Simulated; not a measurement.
# Mg5ScI2: what a guessed cell relaxes into, part 2 of 3

The task: take a trial cell of Mg5ScI2 to zero force and stress.

DFT PBE, scalar-relativistic, plane waves, PAW. The steps go on from the part before.

## 3. Rough relaxation on the coarse mesh

Input file input.yaml:

```yaml
crystal:
  lattice:
    - [4.37551199, 0.0, 0.0]
    - [0.0, 4.37551199, 0.0]
    - [0.0, 0.0, 9.55371192]
  atoms:
    - { symbol: Mg, position: [0.0, 0.5, 0.26113299] }
    - { symbol: Mg, position: [0.5, 0.0, 0.73886701] }
    - { symbol: Mg, position: [0.5, 0.0, 0.26113299] }
    - { symbol: Mg, position: [0.0, 0.5, 0.73886701] }
    - { symbol: Mg, position: [0.5, 0.5, 0.0] }
    - { symbol: Sc, position: [0.0, 0.0, 0.5] }
    - { symbol: I, position: [0.0, 0.0, 0.0] }
    - { symbol: I, position: [0.5, 0.5, 0.5] }
basis:
  ecutwfc: 420
kpoints:
  mp_grid: { grid: [4, 4, 2] }
hamiltonian:
  xc: pbe
scf:
  occupations: { method: gaussian, width: 0.1 }
  lower_state_search: "off"
output:
  forces: true
  stress: true
  eigenvalues: true
relax:
  adjacent_minimum: "off"
  f_tol: 0.04
  max_steps: 70
  cell: { stress_tol: 0.4 }
```

The run is started by

```console
dft run input.yaml --threads 1 --pin off --max-ram 2560MiB --backend cpu --events-out ev --progress --plain --runs-dir out
```

The program printed:

```text
Warning: RAYON_NUM_THREADS=1 ignored (pool sized by the plan → 1); use --threads N
Engine: dft, x86_64-unknown-linux-gnu
Pseudopotentials: kind: paw
Pseudopotential: Mg, paw, valence charge 10, recommended cutoff 420 eV (normal), Mg.paw
Pseudopotential: Sc, paw, valence charge 11, recommended cutoff 420 eV (normal), Sc.paw
Pseudopotential: I, paw, valence charge 17, recommended cutoff 420 eV (normal), I.paw
Functional definition: PBE
  parameter kappa = 0.804
  parameter beta = 0.06672455060314922
  exchange = pbe_x(kappa = kappa, mu = beta*pi^2/3)
  correlation = pbe_c(beta = beta)
Crystal: 8 atoms, lattice volume = 182.907 Å³
Basis set: ecut = 420 eV, 3607 PW (Γ), exchange–correlation on 60×60×128 points (8 copies of the dense FFT grid, shifted against one another)
Bands: 57, of which v1, the nominal top of the filled ones, is band 48 counted from 1 (47 counted from 0)
Symmetry: 16 space group operations
Space group: P4/mmm (ITA 123), of the structure as read, at distance tolerance 5.7e-5 Å
k-points: 12 of 32
Non-local potential: Mg, projectors of the file, l = 0: 3, l = 1: 2, l = 2: 1
Non-local potential: Sc, projectors of the file, l = 0: 3, l = 1: 2, l = 2: 3, l = 3: 1
Non-local potential: I, projectors of the file, l = 0: 2, l = 1: 2, l = 2: 2, l = 3: 2
PAW form: soft (Blöchl's): semilocal exchange-correlation on the pseudo side does not see the compensation charge
PAW one-centre angular grid: Mg, 110 points (default); XC on 64 Gauss nodes
PAW one-centre angular grid: Sc, 590 points (default); XC on 64 Gauss nodes
PAW one-centre angular grid: I, 590 points (default); XC on 64 Gauss nodes
Initial density: superposition of atomic densities (neutral atoms: chi_scale 0, normalization atom), corrected by the library's trained network
Initial wavefunctions: pseudopotential atomic-orbital guess
Functional: x = pbe(κ = 0.804, μ = 0.2195149727645171), c = pbe(β = 0.06672455060314922)
SCF iter   1: F=—  HF=-26780.016119 eV  |F-HF|=—  |Δ(HF+E_count)|=         —  Δρ=4.50e-3  dr2=7.19e-2  ethr=1.77e-3  ⟨swp⟩=7.6  Hψ=2887  notcnv=0
preconditioner: auto → Kerker (q_TF=auto, 2.446 Å⁻¹)  [metal: Δε(μ)=0.061 eV  Ē_g=5.479 eV  σ=0.100 eV  W_gap=0.33  n_scr=54 (ndim 8)  ℏωp=13.2 eV  f_vac=0.000  D(μ)=4.95/eV (n_scr^D=38)]
SCF iter   2: F=—  HF=-26780.004226 eV  |F-HF|=—  |Δ(HF+E_count)|=   1.19e-2  Δρ=2.82e-3  dr2=3.34e-2  ethr=7.57e-5  ⟨swp⟩=1.6  Hψ=868  notcnv=0
SCF iter   3: F=—  HF=-26779.995498 eV  |F-HF|=—  |Δ(HF+E_count)|=   8.73e-3  Δρ=5.21e-4  dr2=1.51e-3  ethr=3.52e-5  ⟨swp⟩=2.0  Hψ=871  notcnv=0
SCF iter   4: F=—  HF=-26779.995320 eV  |F-HF|=—  |Δ(HF+E_count)|=   1.78e-4  Δρ=1.75e-4  dr2=2.10e-4  ethr=1.58e-6  ⟨swp⟩=2.1  Hψ=824  notcnv=0
SCF iter   5: F=—  HF=-26779.995296 eV  |F-HF|=—  |Δ(HF+E_count)|=   2.43e-5  Δρ=4.85e-5  dr2=1.94e-5  ethr=2.21e-7  ⟨swp⟩=2.0  Hψ=815  notcnv=0
SCF iter   6: F=—  HF=-26779.995387 eV  |F-HF|=—  |Δ(HF+E_count)|=   9.12e-5  Δρ=1.96e-5  dr2=3.16e-6  ethr=2.05e-8  ⟨swp⟩=2.1  Hψ=860  notcnv=0
SCF iter   7: F=—  HF=-26779.995386 eV  |F-HF|=—  |Δ(HF+E_count)|=   5.12e-7  Δρ=6.66e-6  dr2=2.52e-7  ethr=3.33e-9  ⟨swp⟩=2.0  Hψ=776  notcnv=0
SCF iter   8: F=-26779.995386 eV  HF=-26779.995386 eV  |F-HF|=9.67e-9  |Δ(HF+E_count)|=   3.90e-8  Δρ=1.99e-6  dr2=1.59e-8  ethr=1.05e-10  ⟨swp⟩=11.7  Hψ=3047  notcnv=0
SCF 1 converged in 8 iterations: F = -26779.995386 eV  dr2 = 1.59e-8
relax step   1: F+E_penalty+E_count = -26779.99538643 eV  Δ(F+E_penalty+E_count) = +0.000e0 eV  max|allowed force component| = 5.601e-1 eV/Å  Δτ_max = 0.0000 Å  P = +5.700 GPa  Ω = 182.907 Å³  (8 SCF iters, dr2 threshold 1.00e-7 eV, accepted)
Crystal: 8 atoms, lattice volume = 194.917 Å³
Basis set: ecut = 420 eV, 3849 PW (Γ), exchange–correlation on 60×60×128 points (8 copies of the dense FFT grid, shifted against one another)
Initial density: handed on by an earlier stage of this run
Initial wavefunctions: those handed on with the density
iter 1 solved again at ethr=2.29e-3 eV; its pass at ethr=3.10e-3 eV (dr2=2.17e0 eV) is discarded
SCF iter   1: F=—  HF=-26780.817026 eV  |F-HF|=—  |Δ(HF+E_count)|=         —  Δρ=1.31e-2  dr2=2.17e0  ethr=2.29e-3  ⟨swp⟩=1.0  Hψ=3109  notcnv=0
preconditioner: auto → Kerker (q_TF=auto, 2.420 Å⁻¹)  [metal: Δε(μ)=0.009 eV  Ē_g=5.418 eV  σ=0.100 eV  W_gap=0.05  n_scr=54 (ndim 8)  ℏωp=12.8 eV  f_vac=0.000  D(μ)=5.16/eV (n_scr^D=38)]
SCF iter   2: F=—  HF=-26780.680281 eV  |F-HF|=—  |Δ(HF+E_count)|=   1.37e-1  Δρ=6.88e-3  dr2=7.29e-1  ethr=2.28e-3  ⟨swp⟩=2.2  Hψ=784  notcnv=0
SCF iter   3: F=—  HF=-26780.609231 eV  |F-HF|=—  |Δ(HF+E_count)|=   7.10e-2  Δρ=1.71e-3  dr2=3.08e-2  ethr=7.67e-4  ⟨swp⟩=2.9  Hψ=877  notcnv=0  defer=3
SCF iter   4: F=—  HF=-26780.605033 eV  |F-HF|=—  |Δ(HF+E_count)|=   4.20e-3  Δρ=5.73e-4  dr2=3.95e-3  ethr=3.24e-5  ⟨swp⟩=2.1  Hψ=1021  notcnv=0  defer=8
SCF iter   5: F=—  HF=-26780.604438 eV  |F-HF|=—  |Δ(HF+E_count)|=   5.95e-4  Δρ=2.70e-4  dr2=8.09e-4  ethr=4.16e-6  ⟨swp⟩=2.0  Hψ=709  notcnv=0  defer=8
SCF iter   6: F=—  HF=-26780.604274 eV  |F-HF|=—  |Δ(HF+E_count)|=   1.64e-4  Δρ=9.45e-5  dr2=6.58e-5  ethr=8.52e-7  ⟨swp⟩=2.0  Hψ=763  notcnv=0  defer=8
SCF iter   7: F=—  HF=-26780.604570 eV  |F-HF|=—  |Δ(HF+E_count)|=   2.96e-4  Δρ=3.18e-5  dr2=2.66e-6  ethr=6.92e-8  ⟨swp⟩=2.0  Hψ=823  notcnv=0  defer=10
SCF iter   8: F=-26780.604570 eV  HF=-26780.604570 eV  |F-HF|=2.50e-7  |Δ(HF+E_count)|=   2.96e-8  Δρ=8.86e-6  dr2=4.06e-7  ethr=8.42e-10  ⟨swp⟩=11.8  Hψ=3292  notcnv=0
SCF 2 converged in 8 iterations: F = -26780.604570 eV  dr2 = 4.06e-7
relax step   2: F+E_penalty+E_count = -26780.60456974 eV  Δ(F+E_penalty+E_count) = -6.092e-1 eV  max|allowed force component| = 1.982e-1 eV/Å  Δτ_max = 0.0696 Å  P = +2.355 GPa  Ω = 194.917 Å³  energy of the carried Pulay correction = -9.608e-4 eV  (8 SCF iters, dr2 threshold 8.00e-7 eV, accepted)
Crystal: 8 atoms, lattice volume = 202.366 Å³
Basis set: ecut = 420 eV, 3963 PW (Γ), exchange–correlation on 60×60×128 points (8 copies of the dense FFT grid, shifted against one another)
iter 1 solved again at ethr=4.85e-4 eV; its pass at ethr=3.10e-3 eV (dr2=4.61e-1 eV) is discarded
SCF iter   1: F=—  HF=-26780.896336 eV  |F-HF|=—  |Δ(HF+E_count)|=         —  Δρ=6.14e-3  dr2=4.60e-1  ethr=4.85e-4  ⟨swp⟩=1.3  Hψ=3102  notcnv=0
preconditioner: auto → Kerker (q_TF=auto, 2.405 Å⁻¹)  [metal: Δε(μ)=0.073 eV  Ē_g=5.210 eV  σ=0.100 eV  W_gap=0.36  n_scr=56 (ndim 8)  ℏωp=12.5 eV  f_vac=0.000  D(μ)=4.93/eV (n_scr^D=30)]
SCF iter   2: F=—  HF=-26780.865736 eV  |F-HF|=—  |Δ(HF+E_count)|=   3.06e-2  Δρ=3.49e-3  dr2=1.90e-1  ethr=4.84e-4  ⟨swp⟩=2.0  Hψ=742  notcnv=0
SCF iter   3: F=—  HF=-26780.844974 eV  |F-HF|=—  |Δ(HF+E_count)|=   2.08e-2  Δρ=9.33e-4  dr2=6.34e-3  ethr=2.00e-4  ⟨swp⟩=2.2  Hψ=833  notcnv=0
SCF iter   4: F=—  HF=-26780.844170 eV  |F-HF|=—  |Δ(HF+E_count)|=   8.04e-4  Δρ=3.26e-4  dr2=1.44e-3  ethr=6.67e-6  ⟨swp⟩=2.0  Hψ=957  notcnv=0  defer=1
SCF iter   5: F=—  HF=-26780.843983 eV  |F-HF|=—  |Δ(HF+E_count)|=   1.86e-4  Δρ=1.22e-4  dr2=1.44e-4  ethr=1.51e-6  ⟨swp⟩=1.9  Hψ=707  notcnv=0  defer=1
SCF iter   6: F=—  HF=-26780.844255 eV  |F-HF|=—  |Δ(HF+E_count)|=   2.72e-4  Δρ=4.51e-5  dr2=7.33e-6  ethr=1.52e-7  ⟨swp⟩=2.2  Hψ=838  notcnv=0  defer=1
SCF iter   7: F=—  HF=-26780.844254 eV  |F-HF|=—  |Δ(HF+E_count)|=   8.66e-7  Δρ=1.53e-5  dr2=1.03e-6  ethr=7.71e-9  ⟨swp⟩=2.1  Hψ=1129  notcnv=0  defer=1
SCF iter   8: F=-26780.844254 eV  HF=-26780.844254 eV  |F-HF|=4.10e-8  |Δ(HF+E_count)|=   6.79e-8  Δρ=3.34e-6  dr2=6.92e-8  ethr=8.42e-10  ⟨swp⟩=10.3  Hψ=2795  notcnv=0
SCF 3 converged in 8 iterations: F = -26780.844254 eV  dr2 = 6.92e-8
relax step   3: F+E_penalty+E_count = -26780.84425414 eV  Δ(F+E_penalty+E_count) = -2.397e-1 eV  max|allowed force component| = 3.763e-2 eV/Å  Δτ_max = 0.0310 Å  P = +0.805 GPa  Ω = 202.366 Å³  energy of the carried Pulay correction = -1.527e-3 eV  (8 SCF iters, dr2 threshold 8.00e-7 eV, accepted)
Crystal: 8 atoms, lattice volume = 207.757 Å³
Basis set: ecut = 420 eV, 4085 PW (Γ), exchange–correlation on 60×60×128 points (8 copies of the dense FFT grid, shifted against one another)
iter 1 solved again at ethr=6.96e-5 eV; its pass at ethr=3.10e-3 eV (dr2=6.61e-2 eV) is discarded
SCF iter   1: F=—  HF=-26780.922678 eV  |F-HF|=—  |Δ(HF+E_count)|=         —  Δρ=2.87e-3  dr2=6.63e-2  ethr=6.96e-5  ⟨swp⟩=1.2  Hψ=3542  notcnv=0
preconditioner: auto → Kerker (q_TF=auto, 2.395 Å⁻¹)  [metal: Δε(μ)=0.012 eV  Ē_g=5.129 eV  σ=0.100 eV  W_gap=0.07  n_scr=56 (ndim 8)  ℏωp=12.4 eV  f_vac=0.000  D(μ)=4.47/eV (n_scr^D=26)]
SCF iter   2: F=—  HF=-26780.915473 eV  |F-HF|=—  |Δ(HF+E_count)|=   7.21e-3  Δρ=1.80e-3  dr2=3.05e-2  ethr=6.96e-5  ⟨swp⟩=1.0  Hψ=684  notcnv=0
SCF iter   3: F=—  HF=-26780.909469 eV  |F-HF|=—  |Δ(HF+E_count)|=   6.00e-3  Δρ=4.35e-4  dr2=8.19e-4  ethr=3.21e-5  ⟨swp⟩=2.0  Hψ=817  notcnv=0
SCF iter   4: F=—  HF=-26780.909329 eV  |F-HF|=—  |Δ(HF+E_count)|=   1.40e-4  Δρ=1.56e-4  dr2=1.45e-4  ethr=8.62e-7  ⟨swp⟩=2.0  Hψ=867  notcnv=0
SCF iter   5: F=—  HF=-26780.909349 eV  |F-HF|=—  |Δ(HF+E_count)|=   1.99e-5  Δρ=4.09e-5  dr2=8.04e-6  ethr=1.53e-7  ⟨swp⟩=2.0  Hψ=1134  notcnv=0
SCF iter   6: F=—  HF=-26780.909348 eV  |F-HF|=—  |Δ(HF+E_count)|=   1.14e-6  Δρ=1.48e-5  dr2=8.73e-7  ethr=8.46e-9  ⟨swp⟩=2.0  Hψ=1190  notcnv=0
SCF iter   7: F=-26780.909348 eV  HF=-26780.909348 eV  |F-HF|=5.51e-8  |Δ(HF+E_count)|=   4.98e-8  Δρ=4.24e-6  dr2=1.03e-7  ethr=8.42e-10  ⟨swp⟩=7.5  Hψ=2800  notcnv=0
SCF 4 converged in 7 iterations: F = -26780.909348 eV  dr2 = 1.03e-7
relax step   4: F+E_penalty+E_count = -26780.90934756 eV  Δ(F+E_penalty+E_count) = -6.509e-2 eV  max|allowed force component| = 4.034e-3 eV/Å  Δτ_max = 0.0007 Å  P = -0.025 GPa  Ω = 207.757 Å³  energy of the carried Pulay correction = -1.923e-3 eV  (7 SCF iters, dr2 threshold 8.00e-7 eV, accepted)
Basis set: ecut = 420 eV, 4085 PW (Γ), exchange–correlation on 60×60×150 points (8 copies of the dense FFT grid, shifted against one another)
Initial wavefunctions: pseudopotential atomic-orbital guess (no wavefunctions were taken with the density)
iter 1 solved again at ethr=1.97e-7 eV; its pass at ethr=3.10e-3 eV (dr2=1.87e-4 eV) is discarded
SCF iter   1: F=—  HF=-26780.908205 eV  |F-HF|=—  |Δ(HF+E_count)|=         —  Δρ=1.01e-3  dr2=6.02e-5  ethr=1.97e-7  ⟨swp⟩=4.1  Hψ=4546  notcnv=0
preconditioner: auto → Kerker (q_TF=auto, 2.395 Å⁻¹)  [metal: Δε(μ)=0.026 eV  Ē_g=5.087 eV  σ=0.100 eV  W_gap=0.15  n_scr=56 (ndim 8)  ℏωp=12.4 eV  f_vac=0.000  D(μ)=4.89/eV (n_scr^D=30)]
SCF iter   2: F=—  HF=-26780.916048 eV  |F-HF|=—  |Δ(HF+E_count)|=   7.84e-3  Δρ=5.15e-4  dr2=1.56e-5  ethr=6.34e-8  ⟨swp⟩=2.0  Hψ=822  notcnv=0
SCF iter   3: F=—  HF=-26780.918691 eV  |F-HF|=—  |Δ(HF+E_count)|=   2.64e-3  Δρ=2.00e-5  dr2=1.17e-7  ethr=1.64e-8  ⟨swp⟩=2.0  Hψ=845  notcnv=0
SCF iter   4: F=—  HF=-26780.918617 eV  |F-HF|=—  |Δ(HF+E_count)|=   7.41e-5  Δρ=2.95e-6  dr2=3.20e-8  ethr=1.24e-10  ⟨swp⟩=2.2  Hψ=1012  notcnv=0
SCF iter   5: F=—  HF=-26780.918617 eV  |F-HF|=—  |Δ(HF+E_count)|=   2.27e-8  Δρ=7.13e-7  dr2=7.55e-9  ethr=3.37e-11  ⟨swp⟩=2.0  Hψ=825  notcnv=0
SCF iter   6: F=-26780.918617 eV  HF=-26780.918617 eV  |F-HF|=7.89e-10  |Δ(HF+E_count)|=  5.78e-10  Δρ=3.18e-7  dr2=9.41e-10  ethr=5.39e-12  ⟨swp⟩=6.8  Hψ=2451  notcnv=0
SCF 5 converged in 6 iterations: F = -26780.918617 eV  dr2 = 9.41e-10
relax step   5: F+E_penalty+E_count = -26780.91861656 eV  Δ(F+E_penalty+E_count) = -9.269e-3 eV  max|allowed force component| = 4.075e-3 eV/Å  Δτ_max = 0.0000 Å  P = +0.066 GPa  Ω = 207.757 Å³  stress off target by 2.01e-1 GPa  SCF on the basis re-selected at this cell (its energy is not comparable with the rows above)  (6 SCF iters)
basis re-selected at this cell: Δ(F+E_penalty+E_count) = -9.269e-3 eV, ΔP = +0.091 GPa vs the last step (what re-selecting the basis moved, of the pressure what is left beyond the Pulay correction that the steps carried, after the strain that the cell walked since its last selection, with what the two solves' SCF thresholds leave and, on support functions, any second-order correction that the steps lacked; it is no measure of the basis error at this ecutwfc). The dense FFT grid was sized anew with the basis: this SCF ran on 30×30×75 points, the steps before it on 30×30×64, so part of this shift can come from that change (see relax.cell in the input reference). This SCF's stress stands 2.01e-1 GPa from its target on what of the cell is left free (relax.cell.stress_tol is 4.00e-1 GPa) and its largest allowed force component is 4.08e-3 eV/Å (relax.f_tol is 4.00e-2 eV/Å): within both
SCF converged after 6 iterations
Free energy (F): -26780.918617 eV
Harris-Foulkes:  -26780.918617 eV  (|F-HF|=7.89e-10)
Internal energy: -26780.894162 eV  (E = F + TS)
E sigma→0 (E₀):  -26780.906389 eV
Entropy (-TS):   -0.024454 eV (-3.057 meV/atom)
Fermi energy:    7.932633 eV
--- Per-component energies (eV) ---
  E_band       = -2668.811219
  E_kinetic    = 1012.898350
  E_local      = -12574.222933  (includes V_loc(G=0)·N_el)
  E_nonlocal   = 382.353239
  E_hartree    = 5086.665471
  E_xc         = -502.240853
  E_vxc        = -569.430469  (∫ρ·V_xc dr)
  E_paw        = -12052.092342  (= ΣΔE_a)
  E_vpaw       = -1093.740535  (= ΣTr[D̂ρ^β])
  E_aug_tail   = -0.000035  (compensation charges beyond the density's cutoff)
  E_ewald      = -8134.255059
  E_smearing   = -0.024454  (= −TS)
  E_closure    = -0.000000  (closes the sum)
  Σ components = -26780.918617   (vs F -26780.918617, Δ=0.00e0)
--- Forces (eV/Å), atoms counted from 1 ---
  atom   1  Mg    -0.00000000     0.00000000     0.00407531
  atom   2  Mg    -0.00000000     0.00000000    -0.00407531
  atom   3  Mg     0.00000000    -0.00000000     0.00407531
  atom   4  Mg     0.00000000    -0.00000000    -0.00407531
  atom   5  Mg    -0.00000000     0.00000000     0.00000000
  atom   6  Sc     0.00000000     0.00000000     0.00000000
  atom   7  I      0.00000000     0.00000000     0.00000000
  atom   8  I      0.00000000    -0.00000000     0.00000000
  max |Σ_I F_I| component: 2.08e-17 eV/Å
--- Stress (GPa, compression-positive) ---
       -0.001871      -0.000000       0.000000
       -0.000000      -0.001871      -0.000000
        0.000000      -0.000000       0.200966
  P = ⅓ Tr σ = 0.0657 GPa (0.657 kbar)
--- Band table (eV; the first three rows and the last of 12) ---
  k-point 0: bands = ["-68.8991", "-68.4304", "-68.4304", "-68.4272", "-68.4272", "-42.7494", "-39.3269", "-39.3135", "-39.2700", "-39.2700", "-39.2625", "-38.9391", "-38.9386", "-38.9041", "-38.9041", "-38.8962", "-35.6801", "-35.6801", "-35.6068", "-35.2102", "-35.2102", "-35.2057", "-35.2057", "-35.1852", "-35.1852", "-35.1852", "-35.1852", "-35.1623", "-35.1623", "-35.1623", "-35.1623", "-21.4431", "-21.4431", "-21.2575", "-7.1719", "-6.8353", "1.1798", "2.5699", "3.0958", "3.3345", "3.3345", "3.5448", "3.5448", "5.9041", "6.4632", "6.5388", "8.0244", "8.0244", "8.0915", "8.1271", "8.9163", "9.0045", "9.0138", "10.1137", "10.1137", "10.4636", "10.4636"]
  k-point 1: bands = ["-68.8991", "-68.4304", "-68.4304", "-68.4272", "-68.4272", "-42.7494", "-39.3269", "-39.3135", "-39.2700", "-39.2700", "-39.2625", "-38.9390", "-38.9386", "-38.9041", "-38.9041", "-38.8962", "-35.6801", "-35.6801", "-35.6068", "-35.2102", "-35.2102", "-35.2057", "-35.2057", "-35.1852", "-35.1852", "-35.1852", "-35.1852", "-35.1623", "-35.1623", "-35.1623", "-35.1623", "-21.4431", "-21.4431", "-21.2575", "-7.1712", "-6.8361", "1.5724", "1.6364", "3.3399", "3.3399", "3.5380", "3.5380", "4.4781", "4.6597", "6.5410", "6.8743", "7.6527", "8.0762", "8.0762", "8.1271", "8.6198", "8.9725", "9.7675", "9.7675", "10.3713", "10.7717", "10.7717"]
  k-point 2: bands = ["-68.8991", "-68.4299", "-68.4299", "-68.4277", "-68.4277", "-42.7491", "-39.3270", "-39.3133", "-39.2700", "-39.2700", "-39.2626", "-38.9391", "-38.9384", "-38.9042", "-38.9041", "-38.8962", "-35.6802", "-35.6800", "-35.6068", "-35.2095", "-35.2095", "-35.2064", "-35.2064", "-35.1823", "-35.1823", "-35.1821", "-35.1821", "-35.1654", "-35.1654", "-35.1653", "-35.1653", "-21.4499", "-21.4416", "-21.2570", "-7.0447", "-6.7273", "1.5470", "1.9002", "2.0273", "2.6886", "3.1324", "3.6882", "4.0659", "6.1912", "6.5742", "6.9538", "7.3634", "7.9258", "8.2254", "8.5766", "8.8689", "9.3097", "9.4125", "10.3496", "10.3854", "10.3873", "10.5016"]
  k-point 11: bands = ["-68.8991", "-68.4288", "-68.4288", "-68.4288", "-68.4288", "-42.7488", "-39.3266", "-39.3128", "-39.2701", "-39.2701", "-39.2625", "-38.9392", "-38.9380", "-38.9042", "-38.9042", "-38.8960", "-35.6804", "-35.6804", "-35.6068", "-35.2079", "-35.2079", "-35.2079", "-35.2079", "-35.1904", "-35.1904", "-35.1839", "-35.1839", "-35.1641", "-35.1641", "-35.1575", "-35.1575", "-21.4534", "-21.4534", "-21.2556", "-6.8297", "-6.4271", "1.8459", "1.8459", "1.9140", "1.9140", "2.9698", "3.1837", "5.4643", "6.1477", "6.1477", "6.4200", "6.6241", "6.8288", "6.8660", "6.8660", "8.6210", "9.0353", "9.0888", "9.3026", "9.3026", "9.7319", "10.8425"]
--- Relaxed structure (4 steps of the walk, 4 accepted, 1 SCFs on fresh bases) ---
  F+E_penalty+E_count = -26780.91861656 eV   max|allowed force component| = 4.075e-3 eV/Å   (the final SCF, on the basis selected at the relaxed cell)
  cell:  # Å, volume = 207.7568 Å³
    - [4.354544536095667, 4.268060630544785e-34, 6.4948047640119724e-34]
    - [4.268060630544785e-34, 4.354544536095667, 2.2333381118730437e-34]
    - [4.011268227355745e-33, 4.876382235851625e-34, 10.956447063863317]
  atoms:
    - { symbol: Mg, position: [-4.04694876093879e-34, 0.5, 0.25053618147924234] }
    - { symbol: Mg, position: [0.5, -4.814261465830283e-36, 0.7494638185207578] }
    - { symbol: Mg, position: [0.5, -4.8142614658302776e-36, 0.25053618147924234] }
    - { symbol: Mg, position: [-2.3688338200235914e-34, 0.5, 0.7494638185207578] }
    - { symbol: Mg, position: [0.5, 0.5, 9.078793093736111e-20] }
    - { symbol: Sc, position: [-5.118854380694636e-35, -3.4387581898787705e-36, 0.5] }
    - { symbol: I, position: [7.704167567098403e-34, -6.189764741781797e-36, 9.078793093736111e-20] }
    - { symbol: I, position: [0.5, 0.5, 0.5] }
```

Run time: 89 s. Hardware: 1 thread of Intel Xeon at 2.50GHz (Skylake/Cascade Lake), shared host; peak memory 0.53 GiB.

Relaxation path:

```
step  E - E(step 1) (eV/cell)  largest force component (eV/Å)  pressure (GPa)  volume (Å³)
   1                   0.0000                          0.5601            5.70       182.91
   2                  -0.6092                          0.1982            2.35       194.92
   3                  -0.8489                          0.0376            0.81       202.37
   4                  -0.9140                          0.0040           -0.02       207.76
   5                  -0.9232                          0.0041            0.07       207.76
```

Step 1 is the start. Step 5 repeats the geometry before it on a plane-wave basis chosen anew for that cell, so its energy need not be comparable with the rows above.

|  | before | after | change |
| --- | --- | --- | --- |
| a (Å) | 4.376 | 4.355 | -0.5 % |
| b (Å) | 4.376 | 4.355 | -0.5 % |
| c (Å) | 9.554 | 10.956 | +14.7 % |
| volume (Å³/atom) | 22.86 | 25.97 | +13.6 % |
| shortest distance (Å) | 3.094 | 3.079 | -0.5 % |
| space group (0.01 Å) | P4/mmm | P4/mmm | same |

The run keeps the 16 symmetry operations of the start, so it could not have lowered the symmetry.

(Continued in part 3 of 3.)
